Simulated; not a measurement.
# Ge2Sb2Te5: a sublattice displacement scan

The task, for Ge2Sb2Te5: map the energy as every Sb atom is pushed off its site.

Computed with an electronic-structure code (DFT PBE, scalar-relativistic, plane waves, PAW, unless a step's input says otherwise).

3 further runs of the same task are left out: 1 that didn't finish, 2 set aside as unsound or not needed.

### Step 1. The starting structure

The structure is trigonal, space group P-3m1 (No. 164). Conventional cell: a = 4.264 Å, b = 4.264 Å, c = 18.066 Å, α = 90.00°, β = 90.00°, γ = 120.00°. Around Ge (site symmetry 3m) lie 6 Te at 2.84 to 3.32 Å. Sb (site symmetry 3m) has 6 Te at 3.02 to 3.19 Å as nearest neighbours. Around Te (site symmetry -3m) lie 6 Sb at 3.19 Å. Te (site symmetry 3m) has 3 Sb at 3.02 Å and 3 Ge at 3.32 Å as nearest neighbours. Te (site symmetry 3m) is surrounded by 3 Ge at 2.84 Å.

Coordinates:

```cif
data_structure
_symmetry_space_group_name_H-M 'P 1'
_symmetry_Int_Tables_number 1
_cell_length_a 4.2638
_cell_length_b 4.2638
_cell_length_c 18.0657
_cell_angle_alpha 90.000
_cell_angle_beta 90.000
_cell_angle_gamma 120.000
_cell_volume 284.44
loop_
_atom_site_label
_atom_site_type_symbol
_atom_site_fract_x
_atom_site_fract_y
_atom_site_fract_z
_atom_site_occupancy
Ge1 Ge 0.00000 0.00000 0.33208 1
Ge2 Ge 0.00000 0.00000 0.66792 1
Sb1 Sb 0.33333 0.66667 0.11226 1
Sb2 Sb 0.66667 0.33333 0.88774 1
Te1 Te 0.00000 0.00000 0.00000 1
Te2 Te 0.33333 0.66667 0.79107 1
Te3 Te 0.66667 0.33333 0.20893 1
Te4 Te 0.33333 0.66667 0.41040 1
Te5 Te 0.66667 0.33333 0.58960 1
```

It goes back to an entry of the Materials Project, which need not be the stable form.

It is the result of an earlier relaxation at this level (volume 31.60 Å³/atom; gap on the mesh: none (metal)).

### Step 2. The reference: the undisturbed cell on the scan's mesh

Contents of input.yaml:

```yaml
crystal:
  lattice:
    - [4.2638280254, 0.0, 0.0]
    - [-2.1319140127, 3.6925833874, 0.0]
    - [0.0, 0.0, 18.0657398974]
  atoms:
    - { symbol: Ge, position: [0.0, 0.0, 0.3320821742] }
    - { symbol: Ge, position: [0.0, 0.0, 0.6679178258] }
    - { symbol: Sb, position: [0.3333333333, 0.6666666667, 0.1122607363] }
    - { symbol: Sb, position: [0.6666666667, 0.3333333333, 0.8877392637] }
    - { symbol: Te, position: [0.0, 0.0, 0.0] }
    - { symbol: Te, position: [0.3333333333, 0.6666666667, 0.7910702115] }
    - { symbol: Te, position: [0.6666666667, 0.3333333333, 0.2089297885] }
    - { symbol: Te, position: [0.3333333333, 0.6666666667, 0.4104040134] }
    - { symbol: Te, position: [0.6666666667, 0.3333333333, 0.5895959866] }
basis:
  ecutwfc: 420
kpoints:
  mp_grid: { grid: [12, 12, 4] }
hamiltonian:
  xc: pbe
scf:
  occupations: { method: gaussian, width: 0.15 }
output:
  forces: true
  stress: true
  eigenvalues: true
```

Started as:

```bash
> dft run input.yaml --threads 2 --pin off --max-ram 5120MiB --backend cpu --events-out ev --progress --plain --runs-dir out
```

What it wrote, cut to the lines that bear on the results:

```text
Warning: RAYON_NUM_THREADS=2 ignored (pool sized by the plan → 2); use --threads N
[...]
Pseudopotentials: kind: paw
Pseudopotential: Ge, paw, valence charge 14, recommended cutoff 420 eV (normal), Ge.paw
Pseudopotential: Sb, paw, valence charge 15, recommended cutoff 420 eV (normal), Sb.paw
Pseudopotential: Te, paw, valence charge 16, recommended cutoff 420 eV (normal), Te.paw
Functional definition: PBE
[...]
Crystal: 9 atoms, lattice volume = 284.437 Å³
Basis set: ecut = 420 eV, 5563 PW (Γ), exchange–correlation on 60×60×250 points (8 copies of the dense FFT grid, shifted against one another)
Bands: 83, of which v1, the nominal top of the filled ones, is band 69 counted from 1 (68 counted from 0)
Symmetry: 12 space group operations
Space group: P-3m1 (ITA 164), of the structure as read, at distance tolerance 6.6e-5 Å
k-points: 69 of 576
[...]
SCF iter   1: F=—  HF=-56459.580438 eV  |F-HF|=—  |Δ(HF+E_count)|=         —  Δρ=2.22e-3  dr2=1.19e-1  ethr=1.77e-3  ⟨swp⟩=7.3  Hψ=22508  notcnv=0
[...]
SCF iter   9: F=-56459.563576 eV  HF=-56459.563576 eV  |F-HF|=2.05e-9  |Δ(HF+E_count)|=   4.86e-8  Δρ=1.62e-6  dr2=8.10e-9  ethr=7.25e-11  ⟨swp⟩=11.3  Hψ=28147  notcnv=0
[...]
SCF converged after 9 iterations
Free energy (F): -56459.563576 eV
[...]
E sigma→0 (E₀):  -56459.559090 eV
Entropy (-TS):   -0.008971 eV (-0.997 meV/atom)
Fermi energy:    8.773496 eV
[...]
--- Forces (eV/Å), atoms counted from 1 ---
  atom   1  Ge    -0.00000000     0.00000000     0.00138927
  atom   2  Ge     0.00000000    -0.00000000    -0.00138927
  atom   3  Sb     0.00000000     0.00000000    -0.00353986
  atom   4  Sb     0.00000000    -0.00000000     0.00353986
  atom   5  Te    -0.00000000     0.00000000     0.00000000
  atom   6  Te     0.00000000     0.00000000    -0.00029620
  atom   7  Te     0.00000000    -0.00000000     0.00029620
  atom   8  Te     0.00000000    -0.00000000    -0.00006118
[...]
--- Stress (GPa, compression-positive) ---
        0.003542       0.000000       0.000000
        0.000000       0.003542      -0.000000
        0.000000      -0.000000      -0.001931
  P = ⅓ Tr σ = 0.0017 GPa (0.017 kbar)
--- Band table (eV; the first three rows and the last of 69) ---
[...]
```

Run time: 65 s. Hardware: 2 threads of Intel Xeon Platinum 8259CL at 2.50GHz (Skylake/Cascade Lake), shared host; peak memory 1.4 GiB.

The reference gives a free energy of -56459.5636 eV, pressure 0.00 GPa, largest force 0.004 eV/Å and gap on the mesh none (metal).

### Step 3. The scan: a sublattice displacement scan

Every Sb atom is moved by x along the Cartesian unit vector (1.000, 0.000, 0.000); the cell and all other atoms stay fixed. 

### Step 4. x = -0.100 Å

Changes to input.yaml since step 2:

```diff
@@ -8,4 +8,4 @@
     - { symbol: Ge, position: [0.0, 0.0, 0.6679178258] }
-    - { symbol: Sb, position: [0.3333333333, 0.6666666667, 0.1122607363] }
-    - { symbol: Sb, position: [0.6666666667, 0.3333333333, 0.8877392637] }
+    - { symbol: Sb, position: [0.3098802298, 0.6666666667, 0.1122607363] }
+    - { symbol: Sb, position: [0.6432135632, 0.3333333333, 0.8877392637] }
     - { symbol: Te, position: [0.0, 0.0, 0.0] }
```

Started as:

```bash
> dft run input.yaml --threads 2 --pin off --max-ram 5120MiB --backend cpu --events-out ev --progress --plain --runs-dir out
```

What it wrote, cut to the lines that bear on the results:

```text
Warning: RAYON_NUM_THREADS=2 ignored (pool sized by the plan → 2); use --threads N
[...]
[... 5 set-up lines as earlier in the session ...]
[...]
Crystal: 9 atoms, lattice volume = 284.437 Å³
Basis set: ecut = 420 eV, 5563 PW (Γ), exchange–correlation on 60×60×250 points (8 copies of the dense FFT grid, shifted against one another)
Bands: 83, of which v1, the nominal top of the filled ones, is band 69 counted from 1 (68 counted from 0)
Symmetry: 2 space group operations
Space group: C2 (ITA 5), of the structure as read, at distance tolerance 6.6e-5 Å
k-points: 164 of 576 (time reversal used)
[...]
SCF converged after 9 iterations
Free energy (F): -56459.543536 eV
[...]
E sigma→0 (E₀):  -56459.539093 eV
Entropy (-TS):   -0.008886 eV (-0.987 meV/atom)
Fermi energy:    8.781992 eV
[...]
--- Forces (eV/Å), atoms counted from 1 ---
  atom   1  Ge    -0.02556409    -0.00240438     0.00180796
  atom   2  Ge    -0.02556409     0.00240438    -0.00180796
  atom   3  Sb     0.20347401     0.00921052    -0.01228260
  atom   4  Sb     0.20347401    -0.00921052     0.01228260
  atom   5  Te    -0.11267155     0.00000000     0.00000000
  atom   6  Te    -0.16993041     0.01035590    -0.02500734
  atom   7  Te    -0.16993041    -0.01035590     0.02500734
  atom   8  Te     0.04835738     0.00082969    -0.00004142
[...]
--- Stress (GPa, compression-positive) ---
        0.088333       0.000000       0.000000
        0.000000       0.054388      -0.037299
        0.000000      -0.037299       0.092053
  P = ⅓ Tr σ = 0.0783 GPa (0.783 kbar)
--- Band table (eV; the first three rows and the last of 164) ---
[...]
```

It took 3.8 min on 2 threads of Intel Xeon Platinum 8259CL at 2.50GHz (Skylake/Cascade Lake), shared host; peak memory 2.5 GiB.

### Step 5. Point x = 0.075 Å

Changes to input.yaml since step 4:

```diff
@@ -8,4 +8,4 @@
     - { symbol: Ge, position: [0.0, 0.0, 0.6679178258] }
-    - { symbol: Sb, position: [0.3098802298, 0.6666666667, 0.1122607363] }
-    - { symbol: Sb, position: [0.6432135632, 0.3333333333, 0.8877392637] }
+    - { symbol: Sb, position: [0.350923161, 0.6666666667, 0.1122607363] }
+    - { symbol: Sb, position: [0.6842564943, 0.3333333333, 0.8877392637] }
     - { symbol: Te, position: [0.0, 0.0, 0.0] }
```

Started as:

```bash
> dft run input.yaml --threads 2 --pin off --max-ram 5120MiB --backend cpu --events-out ev --progress --plain --runs-dir out
```

What it wrote, cut to the lines that bear on the results:

```text
Warning: RAYON_NUM_THREADS=2 ignored (pool sized by the plan → 2); use --threads N
[...]
[... 5 set-up lines as earlier in the session ...]
[...]
Crystal: 9 atoms, lattice volume = 284.437 Å³
Basis set: ecut = 420 eV, 5563 PW (Γ), exchange–correlation on 60×60×250 points (8 copies of the dense FFT grid, shifted against one another)
Bands: 83, of which v1, the nominal top of the filled ones, is band 69 counted from 1 (68 counted from 0)
[... 2 set-up lines as earlier in the session ...]
k-points: 164 of 576 (time reversal used)
[...]
SCF converged after 9 iterations
Free energy (F): -56459.552379 eV
[...]
E sigma→0 (E₀):  -56459.547918 eV
Entropy (-TS):   -0.008923 eV (-0.991 meV/atom)
Fermi energy:    8.778467 eV
[...]
--- Forces (eV/Å), atoms counted from 1 ---
  atom   1  Ge     0.01923408    -0.00136113     0.00161489
  atom   2  Ge     0.01923408     0.00136113    -0.00161489
  atom   3  Sb    -0.15059737     0.00517068    -0.00836921
  atom   4  Sb    -0.15059737    -0.00517068     0.00836921
  atom   5  Te     0.08242133    -0.00000000    -0.00000000
  atom   6  Te     0.12671133     0.00576149    -0.01415270
  atom   7  Te     0.12671133    -0.00576149     0.01415270
  atom   8  Te    -0.03655945     0.00047003    -0.00004829
[...]
--- Stress (GPa, compression-positive) ---
        0.051270       0.000000       0.000000
        0.000000       0.032115      -0.020794
        0.000000      -0.020794       0.051036
  P = ⅓ Tr σ = 0.0448 GPa (0.448 kbar)
--- Band table (eV; the first three rows and the last of 164) ---
[...]
```

It took 4.2 min on 2 threads of Intel Xeon Platinum 8259CL at 2.50GHz (Skylake/Cascade Lake), shared host; peak memory 2.5 GiB.

### Step 6. Point x = -0.050 Å

Changes to input.yaml since step 5:

```diff
@@ -8,4 +8,4 @@
     - { symbol: Ge, position: [0.0, 0.0, 0.6679178258] }
-    - { symbol: Sb, position: [0.350923161, 0.6666666667, 0.1122607363] }
-    - { symbol: Sb, position: [0.6842564943, 0.3333333333, 0.8877392637] }
+    - { symbol: Sb, position: [0.3216067816, 0.6666666667, 0.1122607363] }
+    - { symbol: Sb, position: [0.6549401149, 0.3333333333, 0.8877392637] }
     - { symbol: Te, position: [0.0, 0.0, 0.0] }
```

Started as:

```bash
> dft run input.yaml --threads 2 --pin off --max-ram 5120MiB --backend cpu --events-out ev --progress --plain --runs-dir out
```

What it wrote:

```text
Warning: RAYON_NUM_THREADS=2 ignored (pool sized by the plan → 2); use --threads N
Engine: dft, x86_64-unknown-linux-gnu
[... 5 set-up lines as earlier in the session ...]
  parameter kappa = 0.804
  parameter beta = 0.06672455060314922
  exchange = pbe_x(kappa = kappa, mu = beta*pi^2/3)
  correlation = pbe_c(beta = beta)
Crystal: 9 atoms, lattice volume = 284.437 Å³
Basis set: ecut = 420 eV, 5563 PW (Γ), exchange–correlation on 60×60×250 points (8 copies of the dense FFT grid, shifted against one another)
Bands: 83, of which v1, the nominal top of the filled ones, is band 69 counted from 1 (68 counted from 0)
[... 2 set-up lines as earlier in the session ...]
k-points: 164 of 576 (time reversal used)
Non-local potential: Ge, projectors of the file, l = 0: 2, l = 1: 2, l = 2: 3, l = 3: 1
Non-local potential: Sb, projectors of the file, l = 0: 2, l = 1: 2, l = 2: 2, l = 3: 2
Non-local potential: Te, projectors of the file, l = 0: 2, l = 1: 2, l = 2: 2, l = 3: 2
PAW form: soft (Blöchl's): semilocal exchange-correlation on the pseudo side does not see the compensation charge
PAW one-centre angular grid: Ge, 590 points (default); XC on 64 Gauss nodes
PAW one-centre angular grid: Sb, 590 points (default); XC on 64 Gauss nodes
PAW one-centre angular grid: Te, 590 points (default); XC on 64 Gauss nodes
Initial density: superposition of atomic densities (neutral atoms: chi_scale 0, normalization atom), corrected by the library's trained network
Initial wavefunctions: pseudopotential atomic-orbital guess
Functional: x = pbe(κ = 0.804, μ = 0.2195149727645171), c = pbe(β = 0.06672455060314922)
SCF iter   1: F=—  HF=-56459.575516 eV  |F-HF|=—  |Δ(HF+E_count)|=         —  Δρ=2.22e-3  dr2=1.20e-1  ethr=1.77e-3  ⟨swp⟩=7.3  Hψ=53314  notcnv=0
preconditioner: auto → LDOS  [metal: Δε(μ)=0.074 eV  Ē_g=8.152 eV  σ=0.150 eV  W_gap=0.27  n_scr=66 (ndim 8)  ℏωp=15.3 eV  f_vac=0.026  D(μ)=0.66/eV (n_scr^D=2)  β→1.0]
SCF iter   2: F=—  HF=-56459.617333 eV  |F-HF|=—  |Δ(HF+E_count)|=   4.18e-2  Δρ=3.53e-3  dr2=8.88e-1  ethr=8.73e-5  ⟨swp⟩=3.0  Hψ=30255  notcnv=0  defer=565
SCF iter   3: F=—  HF=-56459.562844 eV  |F-HF|=—  |Δ(HF+E_count)|=   5.45e-2  Δρ=1.15e-3  dr2=5.04e-2  ethr=8.73e-5  ⟨swp⟩=2.0  Hψ=16287  notcnv=0  defer=565
SCF iter   4: F=—  HF=-56459.558973 eV  |F-HF|=—  |Δ(HF+E_count)|=   3.87e-3  Δρ=2.88e-4  dr2=9.69e-4  ethr=3.65e-5  ⟨swp⟩=1.0  Hψ=15744  notcnv=0  defer=2
SCF iter   5: F=—  HF=-56459.558930 eV  |F-HF|=—  |Δ(HF+E_count)|=   4.31e-5  Δρ=1.53e-4  dr2=7.42e-4  ethr=7.02e-7  ⟨swp⟩=2.1  Hψ=19924  notcnv=0  defer=2
SCF iter   6: F=—  HF=-56459.558869 eV  |F-HF|=—  |Δ(HF+E_count)|=   6.12e-5  Δρ=6.28e-5  dr2=2.97e-5  ethr=5.38e-7  ⟨swp⟩=2.0  Hψ=14417  notcnv=0  defer=2
SCF iter   7: F=—  HF=-56459.558624 eV  |F-HF|=—  |Δ(HF+E_count)|=   2.45e-4  Δρ=2.61e-5  dr2=4.00e-6  ethr=2.15e-8  ⟨swp⟩=2.0  Hψ=15245  notcnv=0  defer=2
SCF iter   8: F=—  HF=-56459.558624 eV  |F-HF|=—  |Δ(HF+E_count)|=   4.57e-8  Δρ=7.64e-6  dr2=3.16e-7  ethr=2.90e-9  ⟨swp⟩=2.6  Hψ=20316  notcnv=0  defer=2
```

Wall time 3.7 min (2 threads of Intel Xeon Platinum 8259CL at 2.50GHz (Skylake/Cascade Lake), shared host).

The run hit its time limit, so its numbers aren't used.

### Step 7. Results of the scan

| point | energy above the reference (meV/cell) | pressure (GPa) | largest force (eV/Å) |
| --- | --- | --- | --- |
| x = -0.100 Å | 20.0 | 0.1 | 0.20 |
| x = 0.075 Å | 11.2 | 0.0 | 0.15 |

### Step 8. Summary of results

| quantity | value |
| --- | --- |
| points finished | 2 |
| costliest of them | 20.0 meV/cell at x = -0.100 Å |

**Reading.** No fit is made from so few points. The runs treat Sb, Te without spin-orbit coupling. Layers here are held mostly by dispersion, which this level lacks, so their spacing and the stiffness across them are unreliable there.
